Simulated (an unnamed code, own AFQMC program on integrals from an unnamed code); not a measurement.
# CH2Se (singlet): AFQMC on the coupled-cluster ladder at distance C1–Se2 = 5.887 Å, cc-pVDZ

How near does AFQMC come to the top of the ladder for CH2Se (singlet)?

The runs use the unnamed code, Gaussian basis, and an in-house AFQMC program on its integrals; all values are calculated; cc-pVDZ, frozen cores.

To be run: PBE (unrestricted); r2SCAN (unrestricted); PBE0 (unrestricted); B3LYP (unrestricted); wB97M-V (unrestricted); B2PLYP (unrestricted); CCSD(T) on RHF; CCSDT(Q) on RHF; Phaseless AFQMC, CISD trial on RHF; Phaseless AFQMC, single-determinant trial on RHF; UHF; CCSD(T) on UHF; CCSDT(Q) on UHF; Phaseless AFQMC, CISD trial on UHF; Phaseless AFQMC, single-determinant trial on UHF.

3 further runs of the same task are left out: 3 that didn't finish. Runs told in other sessions of the task aren't counted.

## 1. The geometry

The geometry derives from a PBE0/def2-TZVP stationary point (not a proven minimum). One bond is set to the value named and the two fragments are kept rigid. No spin-orbit coupling is included. The filled d shell of Se may be among the frozen orbitals whatever the setting's name suggests.

4 atoms, charge 0, spin multiplicity 1.

Atoms are counted from 1 here; the program's logs count them from 0.

Bond lengths: C1–H3 1.087 Å, C1–H4 1.087 Å. Angles: H3–C1–H4 116.4°.

## 2. PBE (unrestricted)

Contents of in.yaml:

```yaml
crystal:
  periodic: [false, false, false]
  atoms:
    - {symbol: C, position_ang: [0.000000, 0.000000, 1.185404]}
    - {symbol: Se, position_ang: [0.000000, 0.000000, -4.701596]}
    - {symbol: H, position_ang: [0.000000, 0.924142, 1.758096]}
    - {symbol: H, position_ang: [0.000000, -0.924142, 1.758096]}
basis:
  gaussian: {orbitals: cc-pVDZ}
magnetization: {spin_polarized: true, initial_magnetization: 0}
hamiltonian: {xc: {name: PBE}}
output: {orbitals: {seedname: orbitals}}
```

Run with:

```
dft run in.yaml --threads 1 --pin off --events-out ev --progress --plain --max-ram 1382MiB
```

Standard output, cut to the lines that bear on the results:

```text
Functional definition: PBE
  name "PBE"
  cite "Perdew, Burke & Ernzerhof, Phys. Rev. Lett. 77, 3865 (1996) doi:10.1103/PhysRevLett.77.3865"
  parent pbe
[...]
548 factors; integrals over basis functions are off by at most 1.4e-3 eV
[...]
mean field -66400.72851842 eV, -2440.1817650216 hartree, gradient 3.4e-6 eV, S^2 2.005812; 31 other end points of the search recorded, 0 dependent functions left out
reference -66400.72855155 eV, -2440.1817662391 hartree; 21, 21 occupied and 30, 30 virtual orbitals, 548 factors
Total energy: -66400.72855155 eV, -2440.1817662391 hartree
```

Run time: 30 s. Hardware: 1 thread of Intel Xeon Platinum 8488C (Sapphire Rapids), shared host.

From the report: ⟨S²⟩ of the determinant 2.006 (pure singlet: 0.00). The determinant of PBE (⟨S²⟩ 2.01) is far from a pure spin state, so its energy mixes those of several spin states; that is harmless only where they are near-degenerate.

## 3. r2SCAN (unrestricted)

in.yaml, as its differences from that of step 2:

```diff
@@ -10,3 +10,2 @@
 magnetization: {spin_polarized: true, initial_magnetization: 0}
-hamiltonian: {xc: {name: PBE}}
-output: {orbitals: {seedname: orbitals}}
+hamiltonian: {xc: {name: r2SCAN}}
```

Launched as before.

Standard output, cut to the lines that bear on the results:

```text
Functional definition: r2SCAN
  name "r2SCAN"
  cite "Furness, Kaplan, Ning, Perdew & Sun, J. Phys. Chem. Lett. 11, 8208 (2020) doi:10.1021/acs.jpclett.0c02405"
  cite "Furness, Kaplan, Ning, Perdew & Sun, J. Phys. Chem. Lett. 11, 9248 (2020) doi:10.1021/acs.jpclett.0c03077"
  parent r2scan
[...]
548 factors; integrals over basis functions are off by at most 1.4e-3 eV
[...]
mean field -66411.44140164 eV, -2440.5754562183 hartree, gradient 3.4e-6 eV, S^2 2.010485; 10 other end points of the search recorded, 0 dependent functions left out
reference -66411.44141205 eV, -2440.5754566009 hartree; 21, 21 occupied and 30, 30 virtual orbitals, 548 factors
Total energy: -66411.44141205 eV, -2440.5754566009 hartree
```

Wall time 24 s (1 thread of Intel Xeon Platinum 8488C (Sapphire Rapids), shared host).

From the report: ⟨S²⟩ of the determinant 2.010 (pure singlet: 0.00). The determinant of r2SCAN (⟨S²⟩ 2.01) is far from a pure spin state, so its energy mixes those of several spin states; that is harmless only where they are near-degenerate.

## 4. PBE0 (unrestricted)

in.yaml, as its differences from that of step 3:

```diff
@@ -10,2 +10,3 @@
 magnetization: {spin_polarized: true, initial_magnetization: 0}
-hamiltonian: {xc: {name: r2SCAN}}
+hamiltonian: {xc: {name: PBE0}}
+output: {orbitals: {seedname: orbitals}}
```

Same command.

Standard output, cut to the lines that bear on the results:

```text
Functional definition: PBE0
  name "PBE0"
  cite "Adamo & Barone, J. Chem. Phys. 110, 6158 (1999) doi:10.1063/1.478522"
  cite "Perdew, Burke & Ernzerhof, Phys. Rev. Lett. 77, 3865 (1996) doi:10.1103/PhysRevLett.77.3865"
  parent pbe
[...]
548 factors; integrals over basis functions are off by at most 1.4e-3 eV
[...]
mean field -66403.28086174 eV, -2440.2755619087 hartree, gradient 5.6e-6 eV, S^2 2.007376; 7 other end points of the search recorded, 0 dependent functions left out
reference -66403.28088663 eV, -2440.2755628232 hartree; 21, 21 occupied and 30, 30 virtual orbitals, 548 factors
Total energy: -66403.28088663 eV, -2440.2755628232 hartree
```

Wall time 15 s (1 thread of Intel Xeon Platinum 8488C (Sapphire Rapids), shared host).

From the report: ⟨S²⟩ of the determinant 2.007 (pure singlet: 0.00). The determinant of PBE0 (⟨S²⟩ 2.01) is far from a pure spin state, so its energy mixes those of several spin states; that is harmless only where they are near-degenerate.

## 5. B3LYP (unrestricted)

in.yaml, as its differences from that of step 4:

```diff
@@ -10,3 +10,2 @@
 magnetization: {spin_polarized: true, initial_magnetization: 0}
-hamiltonian: {xc: {name: PBE0}}
-output: {orbitals: {seedname: orbitals}}
+hamiltonian: {xc: {name: B3LYP}}
```

Same command.

Standard output, cut to the lines that bear on the results:

```text
Functional definition: B3LYP
  name "B3LYP"
  cite "Stephens, Devlin, Chabalowski & Frisch, J. Phys. Chem. 98, 11623 (1994) doi:10.1021/j100096a001"
  cite "Becke, Phys. Rev. A 38, 3098 (1988) doi:10.1103/PhysRevA.38.3098"
  cite "Lee, Yang & Parr, Phys. Rev. B 37, 785 (1988) doi:10.1103/PhysRevB.37.785"
  cite "Vosko, Wilk & Nusair, Can. J. Phys. 58, 1200 (1980) doi:10.1139/p80-159"
[...]
548 factors; integrals over basis functions are off by at most 1.4e-3 eV
[...]
mean field -66413.36733427 eV, -2440.6462329374 hartree, gradient 4.6e-6 eV, S^2 2.005583; 11 other end points of the search recorded, 0 dependent functions left out
reference -66413.36757796 eV, -2440.6462418925 hartree; 21, 21 occupied and 30, 30 virtual orbitals, 548 factors
Total energy: -66413.36757796 eV, -2440.6462418925 hartree
```

It took 16 s on 1 thread of Intel Xeon Platinum 8488C (Sapphire Rapids), shared host.

From the report: ⟨S²⟩ of the determinant 2.006 (pure singlet: 0.00). The determinant of B3LYP (⟨S²⟩ 2.01) is far from a pure spin state, so its energy mixes those of several spin states; that is harmless only where they are near-degenerate.

## 6. wB97M-V (unrestricted)

in.yaml, as its differences from that of step 5:

```diff
@@ -10,2 +10,3 @@
 magnetization: {spin_polarized: true, initial_magnetization: 0}
-hamiltonian: {xc: {name: B3LYP}}
+hamiltonian: {xc: {name: wB97M-V}}
+output: {orbitals: {seedname: orbitals}}
```

The command is unchanged.

Standard output, cut to the lines that bear on the results:

```text
Functional definition: wB97M-V
  name "wB97M-V"
  cite "Mardirossian & Head-Gordon, J. Chem. Phys. 144, 214110 (2016) doi:10.1063/1.4952647"
  cite "Becke, J. Chem. Phys. 107, 8554 (1997) doi:10.1063/1.475007"
  cite "Vydrov & Van Voorhis, J. Chem. Phys. 133, 244103 (2010) doi:10.1063/1.3521275"
  # Of w^i u^j: cxij and so on, Table III.
[...]
  gx(w, u) = 1 - cx + cx01*u + cx10*w
  gss(w, u) = css00 + css04*u^4 + css10*w + css20*w^2 + css43*w^4*u^3
  gos(w, u) = cos00 + cos10*w + (cos20 + cos21*u)*w^2 + (cos60 + cos61*u)*w^6
[...]
      + integral(e_c_pw_mod_opposite_spin*gos(b97_w_opposite, b97_u_opposite)) + vv10(b, c)
548 factors; integrals over basis functions are off by at most 1.4e-3 eV
149 factors; integrals over basis functions are off by at most 9.6e-6 eV
[...]
mean field -66407.95479052 eV, -2440.4473256232 hartree, gradient 4.4e-6 eV, S^2 2.005942; 7 other end points of the search recorded, 0 dependent functions left out
reference -66407.95482808 eV, -2440.4473270034 hartree; 21, 21 occupied and 30, 30 virtual orbitals, 548 factors
Total energy: -66407.95482808 eV, -2440.4473270034 hartree
```

It took 79 s on 1 thread of Intel Xeon Platinum 8488C (Sapphire Rapids), shared host; peak memory 0.26 GiB.

From the report: ⟨S²⟩ of the determinant 2.006 (pure singlet: 0.00). The determinant of wB97M-V (⟨S²⟩ 2.01) is far from a pure spin state, so its energy mixes those of several spin states; that is harmless only where they are near-degenerate.

## 7. B2PLYP (unrestricted)

in.yaml, as its differences from that of step 6:

```diff
@@ -10,3 +10,3 @@
 magnetization: {spin_polarized: true, initial_magnetization: 0}
-hamiltonian: {xc: {name: wB97M-V}}
-output: {orbitals: {seedname: orbitals}}
+hamiltonian: {xc: {name: B2PLYP}}
+correlation: {electrons: outside_noble_gas}
```

The command is unchanged.

Standard output, cut to the lines that bear on the results:

```text
Functional definition: B2PLYP
  name "B2PLYP"
  cite "Grimme, J. Chem. Phys. 124, 034108 (2006) doi:10.1063/1.2148954"
  cite "Becke, Phys. Rev. A 38, 3098 (1988) doi:10.1103/PhysRevA.38.3098"
  cite "Lee, Yang & Parr, Phys. Rev. B 37, 785 (1988) doi:10.1103/PhysRevB.37.785"
[...]
548 factors; integrals over basis functions are off by at most 1.4e-3 eV
[...]
mean field -66398.14181891 eV, -2440.0867055679 hartree, gradient 1.5e-6 eV, S^2 2.008913; 9 other end points of the search recorded, 0 dependent functions left out
15 core orbitals not correlated: weight in the atoms' cores, before any rotation towards them, 1.000 or more for the frozen orbitals, at most 0.000 for the correlated occupied ones
reference -66398.14197481 eV, -2440.0867112972 hartree; 6, 6 occupied and 30, 30 virtual orbitals, 548 factors
second order -5.48051129 eV of doubles, -0.00000000 eV of singles
Total energy: -66399.62171286 eV, -2440.1410906675 hartree
```

Run time: 28 s. Hardware: 1 thread of Intel Xeon Platinum 8488C (Sapphire Rapids), shared host.

From the report: ⟨S²⟩ of the determinant 2.009 (pure singlet: 0.00). The determinant of B2PLYP (⟨S²⟩ 2.01) is far from a pure spin state, so its energy mixes those of several spin states; that is harmless only where they are near-degenerate.

## 8. CCSD(T) on RHF

in.yaml, as its differences from that of step 7:

```diff
@@ -9,4 +9,3 @@
   gaussian: {orbitals: cc-pVDZ}
-magnetization: {spin_polarized: true, initial_magnetization: 0}
-hamiltonian: {xc: {name: B2PLYP}}
-correlation: {electrons: outside_noble_gas}
+magnetization: {spin_polarized: false}
+correlation: {method: ccsd_t, electrons: outside_noble_gas, hamiltonian_folder: ham}
```

The command is unchanged.

Standard output, cut to the lines that bear on the results:

```text
Functional definition: HF
  name "HF"
  cite "Fock, Z. Phys. 61, 126 (1930) doi:10.1007/BF01340294"
  parent pbe
[...]
548 factors; integrals over basis functions are off by at most 1.4e-3 eV
[...]
mean field -66357.60715304 eV, -2438.5970840726 hartree, gradient 1.3e-6 eV, S^2 0.000000; 16 other end points of the search recorded, 0 dependent functions left out; unrestricted orbitals would lower it
determinant -66357.60715304 eV, -2438.5970840726 hartree, with singles and doubles -66364.34205696 eV, -2438.8445872266 hartree
determinant -66357.56416620 eV, -2438.5955043354 hartree, with singles and doubles -66364.31445084 eV, -2438.8435727205 hartree
determinant -66357.56339274 eV, -2438.5954759113 hartree, with singles and doubles -66364.31399751 eV, -2438.8435560609 hartree
determinant -66354.19466919 eV, -2438.4716776042 hartree, with singles and doubles -66360.60258642 eV, -2438.7071642191 hartree
[...]
determinant -66357.60715304 eV, -2438.5970840726 hartree, with singles and doubles -66364.35183614 eV, -2438.8449466048 hartree
determinant -66357.56416620 eV, -2438.5955043354 hartree, with singles and doubles -66364.32341051 eV, -2438.8439019823 hartree
determinant -66357.56339274 eV, -2438.5954759113 hartree, with singles and doubles -66364.32296408 eV, -2438.8438855761 hartree
unrestricted determinant -66359.90275712 eV, -2438.6814459664 hartree, S^2 1.8389
15 core orbitals not correlated: weight in the atoms' cores, before any rotation towards them, 1.000 or more for the frozen orbitals, at most 0.000 for the correlated occupied ones
reference -66357.60715304 eV, -2438.5970840726 hartree; 6, 6 occupied and 30, 30 virtual orbitals, 548 factors
second order -5.21456273 eV of doubles, -0.00000000 eV of singles
cycle   1  -6.74468650 eV  change   -3.4e-6 eV  update   2.5e-6
perturbative correction -0.20323577 eV, -0.0074687770 hartree
WARN: in the space of 8 natural orbitals, full CI finds another state of this spin 0.636 eV below this run's state, or below the method's energy where it doesn't find this run's state
Total energy: -66364.55507532 eV, -2438.8524155068 hartree
```

It took 4.3 s on 1 thread of Intel Xeon Platinum 8488C (Sapphire Rapids), shared host.

From the report: correlation -6.9479 eV; T1 0.008; largest double amplitude 0.29. The report marks this result as in doubt.

This run also writes the integrals to the folder ham.

## 9. CCSDT(Q) on RHF

in.yaml, as its differences from that of step 8:

```diff
@@ -10,2 +10,2 @@
 magnetization: {spin_polarized: false}
-correlation: {method: ccsd_t, electrons: outside_noble_gas, hamiltonian_folder: ham}
+correlation: {method: ccsdt_q, electrons: outside_noble_gas}
```

The command is unchanged.

Standard output, cut to the lines that bear on the results:

```text
Functional definition: HF
  name "HF"
  cite "Fock, Z. Phys. 61, 126 (1930) doi:10.1007/BF01340294"
  parent pbe
[...]
905 factors; integrals over basis functions are off by at most 1.9e-7 eV
[...]
mean field -66357.60715487 eV, -2438.5970841397 hartree, gradient 7.6e-7 eV, S^2 0.000000; 16 other end points of the search recorded, 0 dependent functions left out; unrestricted orbitals would lower it
[...]
determinant -66357.60715487 eV, -2438.5970841397 hartree, with singles and doubles -66364.34205883 eV, -2438.8445872952 hartree
determinant -66357.56417100 eV, -2438.5955045118 hartree, with singles and doubles -66364.31446030 eV, -2438.8435730682 hartree
determinant -66357.56339753 eV, -2438.5954760874 hartree, with singles and doubles -66364.31400549 eV, -2438.8435563541 hartree
determinant -66354.19467585 eV, -2438.4716778490 hartree, with singles and doubles -66360.60240827 eV, -2438.7071576720 hartree
[...]
determinant -66357.56417100 eV, -2438.5955045118 hartree, with singles and doubles -66364.32342202 eV, -2438.8439024050 hartree
determinant -66357.56339753 eV, -2438.5954760874 hartree, with singles and doubles -66364.32297616 eV, -2438.8438860200 hartree
unrestricted determinant -66359.90273404 eV, -2438.6814451182 hartree, S^2 1.8389
15 core orbitals not correlated: weight in the atoms' cores, before any rotation towards them, 1.000 or more for the frozen orbitals, at most 0.000 for the correlated occupied ones
reference -66357.60715487 eV, -2438.5970841397 hartree; 6, 6 occupied and 30, 30 virtual orbitals, 905 factors
second order -5.21458989 eV of doubles, -0.00000000 eV of singles
cycle   1  -6.13014812 eV  change   -9.2e-1 eV  update   8.2e-2
[...]
cycle  59  -7.01556713 eV  change    2.2e-9 eV  update   9.3e-7
perturbative correction -0.05247123 eV, -0.0019282821 hartree
WARN: in the space of 8 natural orbitals, full CI finds another state of this spin 1.083 eV below this run's state, or below the method's energy where it doesn't find this run's state
Total energy: -66364.67519323 eV, -2438.8568297587 hartree
```

It took 22 s on 1 thread of Intel Xeon Platinum 8488C (Sapphire Rapids), shared host; peak memory 0.27 GiB.

From the report: correlation -7.0680 eV; T1 0.008; largest double amplitude 0.44. The report marks this result as in doubt.

## 10. Phaseless AFQMC, CISD trial on RHF

It reads the integrals that the CCSD(T) run on this determinant wrote.

Run with:

```
afqmc ham --method phaseless --trial cisd --walkers 60 --populations 1 --least-time 40 --time-step 0.005 --steps-per-block 50 --equilibration-blocks 40 --max-blocks 300 --target-error 0.00084 --factor-cut 1e-05 --seed 3361 --release-times 0.24,0.51,0.99,1.62,2.4 --release-step 0.03 --release-every 4 --taylor-order 6
```

Standard output:

```text
orbitals 36  electrons 6 6  factors 236 of 548
reference energy -2438.59708407 Eh
CCSD correlation -0.24786309 Eh in 15 cycles, weight of the determinant in the CISD state 0.7590
energy of the start -2438.844947 Eh
 block  time / (1/Eh)  mean weight  energy / Eh
     1     0.250  0.9989  -2438.839883
     2     0.500  1.0023  -2438.840378
     3     0.750  1.0006  -2438.841684
     4     1.000  1.0003  -2438.841547
     5     1.250  1.0016  -2438.845577
     6     1.500  0.9998  -2438.846268
     7     1.750  0.9996  -2438.846519
     8     2.000  0.9968  -2438.850286
     9     2.250  0.9993  -2438.851647
    10     2.500  1.0006  -2438.849707
    11     2.750  0.9998  -2438.847048
    16     4.000  1.0005  -2438.853063
    21     5.250  1.0005  -2438.855868
    26     6.500  1.0009  -2438.847377
    31     7.750  0.9998  -2438.850286
    36     9.000  1.0018  -2438.848428
    41    10.250  1.0020  -2438.850562
    46    11.500  1.0023  -2438.857839
    51    12.750  0.9990  -2438.860190
    56    14.000  1.0019  -2438.864832
    61    15.250  0.9996  -2438.870872
    66    16.500  1.0008  -2438.849949
    71    17.750  0.9980  -2438.859030
    76    19.000  1.0014  -2438.849730
    81    20.250  0.9991  -2438.850132
    86    21.500  1.0015  -2438.847952
    91    22.750  0.9973  -2438.859479
    96    24.000  1.0010  -2438.846345
   101    25.250  1.0016  -2438.854480
   106    26.500  0.9977  -2438.848008
   111    27.750  1.0007  -2438.844388
   116    29.000  1.0001  -2438.861526
   121    30.250  1.0031  -2438.861186
   126    31.500  0.9981  -2438.853279
   131    32.750  0.9994  -2438.855197
   136    34.000  1.0008  -2438.853586
   141    35.250  0.9982  -2438.868108
   146    36.500  1.0025  -2438.849044
   151    37.750  0.9998  -2438.846842
   156    39.000  1.0001  -2438.859739
   161    40.250  1.0012  -2438.866574
   166    41.500  1.0008  -2438.852425
   171    42.750  0.9992  -2438.861285
   176    44.000  1.0000  -2438.861781
   181    45.250  1.0009  -2438.876524
   186    46.500  0.9961  -2438.860429
   191    47.750  1.0022  -2438.856714
   196    49.000  1.0019  -2438.847252
   201    50.250  1.0009  -2438.847481
   206    51.500  1.0035  -2438.853220
   211    52.750  1.0003  -2438.852781
   216    54.000  0.9999  -2438.861064
blocks merged  error / Eh  count
     1  0.000526  180
     2  0.000615  90
     4  0.000698  45
     8  0.000705  22
    16  0.000785  11
released: time / (1/Eh)  energy / Eh  error  mean overlap
  0.24  -2438.858230  0.001403  1.0012
  0.51  -2438.855470  0.001561  0.9973
  0.99  -2438.855924  0.002108  1.0058
  1.62  -2438.858186  0.003014  0.9973
  2.40  -2438.852663  0.004847  1.0191
energy -2438.855730 +/- 0.000705 Eh
```

Energy -66364.6453 ± 0.0192 eV. Caveats: constraint bias not in the error; lower state.

## 11. Phaseless AFQMC, single-determinant trial on RHF

It reads the integrals that the CCSD(T) run on this determinant wrote.

Run with:

```
afqmc ham --method phaseless --trial hf --walkers 120 --populations 1 --least-time 40 --time-step 0.005 --steps-per-block 20 --equilibration-blocks 160 --max-blocks 600 --target-error 0.00252 --factor-cut 1e-05 --seed 6283 --taylor-order 6
```

Standard output:

```text
orbitals 36  electrons 6 6  factors 236 of 548
reference energy -2438.59708407 Eh
CCSD correlation -0.24786309 Eh in 15 cycles, weight of the determinant in the CISD state 0.7590
energy of the start -2438.597084 Eh
 block  time / (1/Eh)  mean weight  energy / Eh
     1     0.100  1.0000  -2438.646583
     2     0.200  1.0013  -2438.685075
     3     0.300  1.0004  -2438.711547
     4     0.400  1.0027  -2438.726457
     5     0.500  1.0019  -2438.743613
     6     0.600  1.0023  -2438.766392
     7     0.700  0.9997  -2438.774851
     8     0.800  1.0011  -2438.784901
     9     0.900  0.9999  -2438.793241
    10     1.000  1.0015  -2438.791470
    20     2.000  0.9995  -2438.813922
    39     3.900  0.9977  -2438.836169
    58     5.800  1.0002  -2438.855571
    77     7.700  1.0008  -2438.848173
    96     9.600  0.9987  -2438.847710
   115    11.500  0.9980  -2438.836191
   134    13.400  1.0000  -2438.861188
   153    15.300  1.0001  -2438.838793
   172    17.200  1.0007  -2438.835321
   191    19.100  0.9991  -2438.898834
   210    21.000  0.9994  -2438.853615
   229    22.900  0.9980  -2438.882429
   248    24.800  1.0008  -2438.931484
   267    26.700  0.9996  -2438.832015
   286    28.600  0.9977  -2438.848538
   305    30.500  1.0011  -2438.919539
   324    32.400  1.0031  -2438.924467
   343    34.300  0.9981  -2438.859713
   362    36.200  1.0002  -2438.855648
   381    38.100  0.9993  -2438.864859
   400    40.000  1.0020  -2438.872362
   419    41.900  0.9976  -2438.843778
   438    43.800  1.0007  -2438.858890
   457    45.700  1.0008  -2438.883118
   476    47.600  1.0005  -2438.891317
   495    49.500  0.9995  -2438.867615
   514    51.400  1.0006  -2438.894395
   533    53.300  1.0006  -2438.878449
   552    55.200  1.0023  -2438.865553
   571    57.100  0.9990  -2438.887611
   590    59.000  0.9989  -2438.883697
   609    60.900  1.0008  -2438.869756
   628    62.800  1.0015  -2438.888548
   647    64.700  1.0014  -2438.846645
   666    66.600  0.9987  -2438.881645
   685    68.500  1.0025  -2438.876803
   704    70.400  1.0013  -2438.871269
   723    72.300  0.9998  -2438.884817
   742    74.200  0.9984  -2438.909509
blocks merged  error / Eh  count
     1  0.001160  600
     2  0.001524  300
     4  0.001947  150
     8  0.002450  75
    16  0.002732  37
    32  0.002439  18
    64  0.002787  9
energy -2438.876707 +/- 0.002732 Eh
```

Hardware: 1 thread of Intel Xeon Platinum 8488C (Sapphire Rapids), shared host.

Energy -66365.2161 ± 0.0744 eV. Caveats: constraint bias not in the error; lower state.

(Part 1 of 2 ends here.)
